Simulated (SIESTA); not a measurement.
**Ge2W under changes of volume**

One of the cells (15.049 Å³/atom); the others are scaled copies at fixed shape and fractional positions:

```
W Ge
1.0
    -1.66000    1.66000    4.09600
     1.66000   -1.66000    4.09600
     1.66000    1.66000   -4.09600
W Ge
1 2
Direct
  0.00000 0.00000 0.00000
  0.66670 0.66670 0.00000
  0.33330 0.33330 0.00000
```

| Property | Result |
| --- | --- |
| Program | SIESTA 5.4.2 |
| Functional | LDA |
| Potentials or basis | PseudoDojo 0.4 standard (LDA files) |
| Basis | DZP (energy shift 0.003 Ry; two zetas on semicore shells) |
| Grid cutoff | 800 Ry |
| Energy shift | 0.003 Ry |
| k mesh | 11 × 11 × 11 |
| Occupations | fermi-dirac, width 0.05 eV |
| Spin | no spin polarisation |

```csv
volume (Å³/atom),energy over the lowest point (meV/atom),pressure (GPa),largest force (eV/Å)
14.146,16.92,9.6,0.509
14.447,3.97,4.5,0.547
14.748,0.00,0.0,0.584
15.049,3.97,-4.0,0.617
15.350,14.91,-7.5,0.646
15.651,?,?,?
15.952,54.52,-13.3,0.696
```

Problem. What does the run at 15.651 Å³/atom give?

Solution. Energy over the lowest point 32.02 meV/atom; pressure -10.6 GPa; largest force 0.672 eV/Å.

Worked out: A Birch-Murnaghan fit of order 3 (a polynomial in V^(-2/3)) to the other rows has its minimum at 14.74 Å³/atom with B0 = V·E''(V) = 207 GPa and B' = 5.2 at fixed shape and positions, which overstates the stiffness. It gives 32.01 meV/atom at 15.651 Å³/atom, against the run's 32.02, and -dE/dV = -10.6 GPa, against -10.6.

Energies are extrapolated to zero smearing.

Caveats: short orbitals over semicore shells can move pressures by several GPa; the cell's inner coordinates are idealised or old, which leaves forces on the atoms; the basis of atomic orbitals isn't converged, which shifts pressures, moduli and gaps.

Time and hardware: 6 of the runs behind this (LDA single point; inputs of 3 atoms) took 2.9 to 3.3 min of wall time each (median 3 min), on one thread of Arm Neoverse V2. Launch command: `siesta < Ge2W.fdf > Ge2W.out 2>&1`. The hosts were shared with other jobs, which can slow a run.
